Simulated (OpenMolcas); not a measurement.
# Cr⁴⁺ among point charges: CASSCF and CASPT2 levels and susceptibility

Aim: the splitting of the states of Cr⁴⁺ in the field of 4 point charges, its lowest levels with spin-orbit coupling and its magnetic susceptibility.

Method: state-averaged CASSCF and CASPT2, spin-orbit coupling by RASSI with atomic mean-field integrals. Code: OpenMolcas 26.06.

### 1 The atom as given

* Species: Cr⁴⁺ (chromium, Z = 24, 20 electrons)
* Basis: ANO-RCC-VTZP [6s5p3d2f1g], 59 functions
* Scalar Hamiltonian: DKH2, point nucleus
* Inactive shells: 1s 2s 2p 3s 3p
* Active space: 2 electrons in 5 orbitals (3d)
* Some configurations of this space: 3d²
* Orbitals: optimised for each spin and parity, averaged over all roots

The outer shells:

3d2
```
3d [↑ ][↑ ][  ][  ][  ]
```

The ion sits among 4 point charges of -2.5 e arranged as a square (D4h), 2.1 Å from the ion.

The work runs as a chain of OpenMolcas steps in one folder; each step below is one input file. Labels, J, g values, rates, χT and fits are worked out afterwards by a script from the matrices that RASSI stores. The input lists half of the charges; inversion (Group=XYZ) makes the rest.

### 2 One- and two-electron integrals

File a.inp:

```
&GATEWAY
Coord
1

Cr 0.0 0.0 0.0
Basis=ANO-RCC-VTZP
Group=XYZ
NoMove
AngMom=0.0 0.0 0.0
AMFI
XField
2 Angstrom 0
2.100000 0.000000 0.000000 -2.500000
0.000000 2.100000 0.000000 -2.500000
&SEWARD
```

Command:

```console
> OMP_NUM_THREADS=1 MOLCAS_MEM=1689 MOLCAS_PROJECT=a pymolcas a.inp > a.log
```

What it wrote:

```text
Basis set label: CR.ANO-RCC...6S5P3D2F1G.

      Electronic valence basis set:
      ------------------
      Associated Effective Charge  24.000000 au
      Associated Actual Charge     24.000000 au
      Nuclear Model: Point charge

      Shell  nPrim  nBasis  Cartesian Spherical Contaminant
         s      21       6        X
         p      15       5        X
         d      10       3                 X
         f       6       2                 X
         g       4       1                 X
                  Relativistic Douglas-Kroll-Hess integrals:
                    - DKH order of Hamiltonian: 2
                    - DKH order of Properties : 0
                  Atomic mean-field integrals
```

### 3 CASSCF: triplets of even parity, 10 roots

File a.inp:

```
&RASSCF
FileOrb=start.orb
Symmetry=1
Spin=3
nActEl=2 0 0
Inactive=3 6
Ras2=5 0
CIRoot=10 10 1
SDav=10
CIMx=300
Iter=120 100
PrWF=0.3
OrbListing=Nothing
MaxOrb=0
>>> COPY $Project.JobIph JOB001
```

start.orb holds the contracted functions of the basis, ordered by shell, or the orbitals of the step before.

What it wrote, cut to the lines that bear on the results:

```text
[...]
      Number of active orbitals                  5
[...]
      Spin quantum number                      1.0
[...]
      Active orbitals                            5   0
[...]
      Number of CSFs                            10
      Number of root(s) required                10
[...]
      Convergence after 12 iterations
[...]
      Natural orbitals and occupation numbers for root  1
      sym 1:  -0.000000   0.945741   0.054259   0.945741   0.054259
      Natural orbitals and occupation numbers for root  2
      sym 1:   0.000000   0.864921   0.864921   0.135079   0.135079
      Natural orbitals and occupation numbers for root  3
      sym 1:  -0.000000   0.135079   0.864921   0.864921   0.135079
::    RASSCF root number  1 Total energy:  -1056.11115200
::    RASSCF root number  2 Total energy:  -1056.10771999
::    RASSCF root number  3 Total energy:  -1056.10771999
[...]
::    RASSCF root number  7 Total energy:  -1056.07862363
::    RASSCF root number  8 Total energy:  -1056.01588699
::    RASSCF root number  9 Total energy:  -1056.01588699
::    RASSCF root number 10 Total energy:  -1055.95776584
```

### 4 Reference wave functions, singlets of even parity, 15 roots

File a.inp:

```
&RASSCF
FileOrb=start.orb
Symmetry=1
Spin=1
nActEl=2 0 0
Inactive=3 6
Ras2=5 0
CIRoot=15 15 1
SDav=15
CIMx=300
Iter=120 100
PrWF=0.3
OrbListing=Nothing
MaxOrb=0
>>> COPY $Project.JobIph JOB002
```

Command:

```console
> OMP_NUM_THREADS=1 MOLCAS_MEM=1689 MOLCAS_PROJECT=a pymolcas a.inp > a.log
```

What it wrote, cut to the lines that bear on the results:

```text
[...]
      Number of active orbitals                  5
[...]
      Spin quantum number                      0.0
[...]
      Active orbitals                            5   0
[...]
      Number of CSFs                            15
      Number of root(s) required                15
[...]
      Convergence after 10 iterations
[...]
      Natural orbitals and occupation numbers for root  1
      sym 1:   0.129595   0.012141   1.764626   0.012141   0.081498
      Natural orbitals and occupation numbers for root  2
      sym 1:  -0.000000   0.749933   0.250067   0.749933   0.250067
      Natural orbitals and occupation numbers for root  3
      sym 1:   0.000000   0.840769   0.159231   0.840769   0.159231
::    RASSCF root number  1 Total energy:  -1056.03905974
::    RASSCF root number  2 Total energy:  -1056.03683468
::    RASSCF root number  3 Total energy:  -1056.03452976
[...]
::    RASSCF root number 12 Total energy:  -1055.96475191
::    RASSCF root number 13 Total energy:  -1055.92286136
::    RASSCF root number 14 Total energy:  -1055.92262014
::    RASSCF root number 15 Total energy:  -1055.80281908
```

### 5 State interaction with spin-orbit coupling

File a.inp:

```
&RASSI
NrOfJobIphs=2 10 15
1 2 3 4 5 6 7 8 9 10
1 2 3 4 5 6 7 8 9 10 11 12 13 14 15
IphNames
JOB001
JOB002
EJob
SpinOrbit
DIPRint=1.0
SOCoupling=1000.0
Subsets=2
Property=9
'ANGMOM' 1 'ANGMOM' 2 'ANGMOM' 3 'MLTPL  1' 1 'MLTPL  1' 2 'MLTPL  1' 3
'AMFI' 1 'AMFI' 2 'AMFI' 3
SOProperty=3
'ANGMOM' 1 'ANGMOM' 2 'ANGMOM' 3
```

Command:

```console
> OMP_NUM_THREADS=1 MOLCAS_MEM=1689 MOLCAS_PROJECT=a pymolcas a.inp > a.log
```

What it wrote, cut to the lines that bear on the results:

```text
SPIN-FREE ENERGIES:
  (Shifted by EMIN (a.u.) =      -1056.1111519973)
 SF State       Relative EMIN(au)   Rel lowest level(eV)    D:o, cm**(-1)      L_eff
     1             0.0000000000        0.0000000000              0.0000         2.9
     2             0.0034320081        0.0933896988            753.2387         2.9
     3             0.0034320081        0.0933896988            753.2387         2.9
     4             0.0158879787        0.4323339260           3487.0083         3.0
     5             0.0286559433        0.7797679413           6289.2526         3.0
     6             0.0325283637        0.8851418690           7139.1506         3.0
     7             0.0325283637        0.8851418690           7139.1506         3.0
    11             0.0720922558        1.9617302186          15822.4213         3.1
    12             0.0743173177        2.0222772373          16310.7659         2.3
    13             0.0766222357        2.0849972510          16816.6369         2.5
[...]
Eigenvalues of complex Hamiltonian:
   -----------------------------------
  (Shifted by EMIN (a.u.) =      -1056.1111519973)
 SO State       Relative EMIN(au)   Rel lowest level(eV)    D:o, cm**(-1)     J-value
     1            -0.0014607051        0.0000000000              0.0000         2.2
     2            -0.0007535131        0.0192436741            155.2107         2.5
     3            -0.0007535131        0.0192436741            155.2107         2.5
     4             0.0027230856        0.1138467430            918.2359         2.9
     5             0.0038426436        0.1443114693           1163.9505         2.6
     6             0.0039687076        0.1477418466           1191.6184         3.3
     7             0.0039687076        0.1477418466           1191.6184         3.3
     8             0.0040317015        0.1494559974           1205.4439         2.8
     9             0.0040857892        0.1509277991           1217.3148         3.7
    10             0.0157948665        0.4695480235           3787.1602         2.6
    11             0.0157948665        0.4695480235           3787.1602         2.6
[...]
```

These steps: 5.3 s of run time, 1 thread, shared host.

Spin-free states, with their symmetry labels:

```csv
state,degeneracy,E (cm-1),free-ion L (%)
3A2,1,0,F (95)
3E,2,753,F (92)
3B2,1,3487,F (100)
3B1,1,6289,F (100)
3E,2,7139,F (99)
1A1,1,15822,D (50)
1B2,1,16311,D (89)
1B1,1,16817,D (81)
1E,2,16931,D (53)
3E,2,20908,P (90)
1A1,1,24343,G (53)
1E,2,25477,G (56)
1B2,1,25716,G (89)
1B1,1,28013,G (81)
1E,2,32131,G (97)
3A2,1,33664,P (95)
1A1,1,41325,G (98)
1A2,1,41378,G (100)
1A1,1,67671,S (93)
```

With spin-orbit coupling:

```
E (cm-1)  Degeneracy  Label  2S+1               g
     0.0           1     A1     3                
   155.2           2      E     3  0.00 0.00 3.68
   918.2           1     A2     3                
    1164           1     B1     3                
    1192           2      E     3  0.00 0.00 2.17
    1205           1     B2     3                
    1217           1     A1     3                
    3787           2      E     3  0.00 0.00 3.08
    3840           1     B1     3                
    6429           1     B2     3                
    6588           2      E     3  0.00 0.00 4.89
    6988           1     B1     3                
    7148           1     B2     3                
    7526           2      E     3  0.00 0.00 5.82
    7937           1     A1     3                
    7937           1     A2     3                
   16151           1     A1     1                
   16639           1     B2     1                
   17125           1     B1     1                
   17249           2      E     1  0.00 0.00 1.99
   21040           1     A1     3                
   21064           1     A2     3                
   21219           2      E     3  0.00 0.00 1.94
   21409           1     B2     3
```

Principal g values are given for doublets only; a zero marks a field direction without first-order Zeeman splitting.

Powder χT (cm³ K/mol): 0.00 at 2 K, 0.01 at 5 K, 0.01 at 10 K, 0.02 at 20 K, 0.06 at 50 K, 0.19 at 100 K, 0.31 at 150 K, 0.41 at 200 K, 0.50 at 250 K, 0.59 at 300 K.

### 6 CASPT2: IPEA 0.25, imaginary shift 0.1 (closed shells correlated: 3s 3p)

File a.inp:

```
>>> COPY JOB001 $Project.JobIph
&CASPT2
Multistate=10 1 2 3 4 5 6 7 8 9 10
NoMult
Frozen=2 3
IPEA=0.25
Imaginary=0.1
MaxIter=60
WThr=0.0 0.3 0.05
PrWF=0.5
NoMix
>>> COPY JOB002 $Project.JobIph
&CASPT2
Multistate=15 1 2 3 4 5 6 7 8 9 10 11 12 13 14 15
NoMult
Frozen=2 3
IPEA=0.25
Imaginary=0.1
MaxIter=60
WThr=0.0 0.3 0.05
PrWF=0.5
NoMix
```

What it wrote:

```text
Orbital specifications:
      -----------------------

      Symmetry species                           1   2
                                                ag  au
      Frozen orbitals                            2   3
      Inactive orbitals                          1   3
      Active orbitals                            5   0
      Secondary orbitals                        22  23
      Deleted orbitals                           0   0
      Number of basis functions                 30  29
Type of calculation                        SS-CASPT2
      Fock operator                              state-specific
      IPEA shift                                 0.25
      Real shift                                 0.00
      Imaginary shift                            0.10
      The input orbitals will be transformed to quasi-canonical
Reference energy:       -1056.1111519973
      E2 (Non-variational):      -0.3001834726
      Shift correction:          -0.0000619111
      E2 (Variational):          -0.3002453837
      Total energy:           -1056.4113973810
      Residual norm:              0.0000001027
      Reference weight:           0.96177
      Contributions to the CASPT2 correlation energy
      Active & Virtual Only:         -0.0057896973
      One Inactive Excited:          -0.1098231861
      Two Inactive Excited:          -0.1845705892
Reference energy:       -1056.1077199892
      E2 (Non-variational):      -0.3021137560
      Shift correction:          -0.0000638222
      E2 (Variational):          -0.3021775782
      Total energy:           -1056.4098975673
      Residual norm:              0.0000003778
      Reference weight:           0.96120
      Contributions to the CASPT2 correlation energy
      Active & Virtual Only:         -0.0062332592
      One Inactive Excited:          -0.1105099830
      Two Inactive Excited:          -0.1853705138
::    CASPT2 Root  1     Total energy:  -1056.41139738
::    CASPT2 Root  2     Total energy:  -1056.40989757
::    CASPT2 Root  3     Total energy:  -1056.40989758
::    CASPT2 Root  4     Total energy:  -1056.39388742
::    CASPT2 Root  5     Total energy:  -1056.38111107
::    CASPT2 Root  6     Total energy:  -1056.38192158
::    CASPT2 Root  7     Total energy:  -1056.38192158
::    CASPT2 Root  8     Total energy:  -1056.33118666
::    CASPT2 Root  9     Total energy:  -1056.33118669
::    CASPT2 Root 10     Total energy:  -1056.27010233
Orbital specifications:
      -----------------------

      Symmetry species                           1   2
                                                ag  au
      Frozen orbitals                            2   3
      Inactive orbitals                          1   3
      Active orbitals                            5   0
      Secondary orbitals                        22  23
      Deleted orbitals                           0   0
      Number of basis functions                 30  29
Type of calculation                        SS-CASPT2
      Fock operator                              state-specific
      IPEA shift                                 0.25
      Real shift                                 0.00
      Imaginary shift                            0.10
      The input orbitals will be transformed to quasi-canonical
Reference energy:       -1056.0390597415
      E2 (Non-variational):      -0.3071701823
      Shift correction:          -0.0000634690
      E2 (Variational):          -0.3072336513
      Total energy:           -1056.3462933927
      Residual norm:              0.0000000814
      Reference weight:           0.96091
      Contributions to the CASPT2 correlation energy
      Active & Virtual Only:         -0.0117667799
      One Inactive Excited:          -0.1079988477
      Two Inactive Excited:          -0.1874045547
Reference energy:       -1056.0368346796
      E2 (Non-variational):      -0.3142464158
      Shift correction:          -0.0000712759
      E2 (Variational):          -0.3143176918
      Total energy:           -1056.3511523713
      Residual norm:              0.0000002083
      Reference weight:           0.95854
      Contributions to the CASPT2 correlation energy
      Active & Virtual Only:         -0.0132615300
      One Inactive Excited:          -0.1088774859
      Two Inactive Excited:          -0.1921074000
::    CASPT2 Root  1     Total energy:  -1056.34629339
::    CASPT2 Root  2     Total energy:  -1056.35115237
::    CASPT2 Root  3     Total energy:  -1056.34774239
::    CASPT2 Root  4     Total energy:  -1056.34710820
::    CASPT2 Root  5     Total energy:  -1056.34710819
::    CASPT2 Root  6     Total energy:  -1056.31560523
::    CASPT2 Root  7     Total energy:  -1056.30961159
::    CASPT2 Root  8     Total energy:  -1056.30961159
::    CASPT2 Root  9     Total energy:  -1056.30754564
::    CASPT2 Root 10     Total energy:  -1056.29611430
::    CASPT2 Root 11     Total energy:  -1056.27891254
::    CASPT2 Root 12     Total energy:  -1056.27891253
::    CASPT2 Root 13     Total energy:  -1056.23325037
::    CASPT2 Root 14     Total energy:  -1056.23220247
::    CASPT2 Root 15     Total energy:  -1056.14194238
```

This run: 2.5 s of run time, 1 thread, shared host.

SS-CASPT2: lowest energy less the reference's lowest, -0.3002 hartree; reference weights 0.953 to 0.962.

Spin-free states, with their symmetry labels:

```csv
state,degeneracy,E (cm-1),free-ion L (%)
3A2,1,0,F (95)
3E,2,329,F (92)
3B2,1,3843,F (100)
3E,2,6469,F (99)
3B1,1,6647,F (100)
1B2,1,13222,D (89)
1B1,1,13971,D (81)
1E,2,14110,D (53)
1A1,1,14289,D (50)
3E,2,17604,P (90)
1A1,1,21024,G (53)
1E,2,22339,G (56)
1B2,1,22793,G (89)
1B1,1,25302,G (81)
1E,2,29077,G (97)
3A2,1,31011,P (95)
1A1,1,39099,G (98)
1A2,1,39329,G (100)
1A1,1,59139,S (93)
```

With spin-orbit coupling:

| E (cm-1) | Degeneracy | Label | 2S+1 | g |
| --- | --- | --- | --- | --- |
| 0 | 1 | A1 | 3 |  |
| 200 | 2 | E | 3 | 0.00 0.00 3.34 |
| 640 | 1 | A2 | 3 |  |
| 890 | 1 | B1 | 3 |  |
| 930 | 1 | B2 | 3 |  |
| 1010 | 2 | E | 3 | 0.00 0.00 2.52 |
| 1080 | 1 | A1 | 3 |  |
| 4280 | 2 | E | 3 | 0.00 0.00 3.10 |
| 4320 | 1 | B1 | 3 |  |
| 6300 | 1 | B2 | 3 |  |
| 6470 | 1 | B1 | 3 |  |
| 6790 | 2 | E | 3 | 0.00 0.00 5.38 |
| 7240 | 1 | B2 | 3 |  |
| 7300 | 2 | E | 3 | 0.00 0.00 5.32 |
| 7410 | 1 | A1 | 3 |  |
| 7410 | 1 | A2 | 3 |  |
| 13700 | 1 | B2 | 1 |  |
| 14420 | 1 | B1 | 1 |  |
| 14570 | 2 | E | 1 | 0.00 0.00 1.98 |
| 14760 | 1 | A1 | 1 |  |
| 17880 | 1 | A1 | 3 |  |
| 17900 | 1 | A2 | 3 |  |
| 18060 | 2 | E | 3 | 0.00 0.00 1.94 |
| 18250 | 1 | B2 | 3 |  |

Powder χT (cm³ K/mol): 0.00 at 2 K, 0.00 at 5 K, 0.01 at 10 K, 0.01 at 20 K, 0.03 at 50 K, 0.11 at 100 K, 0.21 at 150 K, 0.32 at 200 K, 0.43 at 250 K, 0.53 at 300 K.

### 7 The methods side by side

A. CASSCF
B. SS-CASPT2, IPEA 0.25, imaginary shift 0.1 (closed shells correlated: 3s 3p)

```csv
method,ground state,first state of that spin (cm-1),first gap with spin-orbit (cm-1),χT at 300 K
A,3A2,3E 753.2,155.2,0.59
B,3A2,3E 329.2,204.9,0.53
```

### 8 Results

| quantity | value |
| --- | --- |
| method | SS-CASPT2, IPEA 0.25, imaginary shift 0.1 (closed shells correlated: 3s 3p) |
| spin-free ground state | 3A2, 1-fold in its orbital part |
| first state of the same spin within the active space | 3E at 329 cm⁻¹ |
| lowest level | 1-fold A1 |
| next level | 204.9 cm⁻¹ |
| χT at 300 K | 0.53 cm³ K/mol |
| effective moment at 300 K | 2.06 μB |

Cost by method:

```csv
method,time of its own steps,time with the reference
A. CASSCF,5.3 s,5.3 s
"B. SS-CASPT2, IPEA 0.25, imaginary shift 0.1, +3s 3p",2.5 s,7.8 s
```

Times are of one thread on a shared host.

In words: The spin-free ground state (3A2) comes to 95 % from free-ion F terms and keeps the highest spin of the shell. χT at 300 K is 0.53, against 1.00 cm³ K/mol for the spin alone, so spin-orbit coupling lowers it. The field of point charges can differ much from that of real complexes. Point charges carry no covalency, so the field is a model and not that of real ligands.

Timing: of two timed runs behind this, the shorter took 2.5 s of wall time and the longer 5.3 s, on one thread (processor not recorded).
